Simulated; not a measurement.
# B2O3: the cost of one run

Method: DFT r2SCAN, scalar-relativistic, plane waves, PAW.

### 1 The starting structure

The structure is orthorhombic, space group Cmc2_1 (No. 36). The conventional cell has a = 7.499 Å, b = 4.357 Å, c = 4.002 Å, α = 90.00°, β = 90.00°, γ = 90.00°. B (site symmetry 1) is surrounded by 4 O at 1.36 to 1.48 Å. O (site symmetry m) has 2 B at 1.36 Å as nearest neighbours. O (site symmetry 1) is surrounded by 3 B at 1.47 to 1.48 Å.

Structure file:

```xyz
10
Lattice="3.7497 -2.1783 0.0000 3.7497 2.1783 0.0000 0.0000 0.0000 4.0021" Properties=species:S:1:pos:R:3 pbc="T T T"
B     6.2851   -0.7359    2.2726
B     1.2143    0.7359    0.2716
B     6.2851    0.7359    0.2716
B     1.2143   -0.7359    2.2726
O     3.7497    0.9383    1.9219
O     3.7497   -0.9383   -0.0791
O     1.4560    0.6083    1.7142
O     6.0433   -0.6083    3.7152
O     1.4560   -0.6083    3.7152
O     6.0433    0.6083    1.7142
```

It is the end of an earlier run, which began from a cell of the Crystallography Open Database.

### 2 Cell and atoms relaxed at 40 GPa

It takes the final geometry of an earlier run.

Contents of input.yaml:

```yaml
crystal:
  lattice:
    - [3.7496879238, -2.1782533926, 0.0]
    - [3.7496879238, 2.1782533926, 0.0]
    - [0.0, 0.0, 4.0020557632]
  atoms:
    - { symbol: B, position: [1.0070084928, 0.66916411, 0.5678555343] }
    - { symbol: B, position: [-0.0070084928, 0.33083589, 0.0678555343] }
    - { symbol: B, position: [0.66916411, 1.0070084928, 0.0678555343] }
    - { symbol: B, position: [0.33083589, -0.0070084928, 0.5678555343] }
    - { symbol: O, position: [0.284632252, 0.715367748, 0.480235239] }
    - { symbol: O, position: [0.715367748, 0.284632252, -0.019764761] }
    - { symbol: O, position: [0.0545343164, 0.3337769193, 0.4283268461] }
    - { symbol: O, position: [0.9454656836, 0.6662230807, 0.9283268461] }
    - { symbol: O, position: [0.3337769193, 0.0545343164, 0.9283268461] }
    - { symbol: O, position: [0.6662230807, 0.9454656836, 0.4283268461] }
scf:
  occupations: { method: fixed }
output:
  forces: true
  stress: true
  eigenvalues: true
hamiltonian:
  xc: r2scan
basis:
  ecutwfc: 600
kpoints:
  mp_grid: { grid: [6, 6, 6] }
relax:
  f_tol: 0.002
  max_steps: 60
  cell: { stress_tol: 0.02, p_target: 40 }
```

Launch:

```
$ dft run input.yaml --threads 4 --pin off --max-ram 10240MiB --backend cpu --events-out ev --progress --plain --runs-dir out
```

What time and memory should one allow on 4 threads of Intel Xeon Platinum 8488C (Sapphire Rapids), shared host?

About 69 s, with a peak of 0.67 GiB.
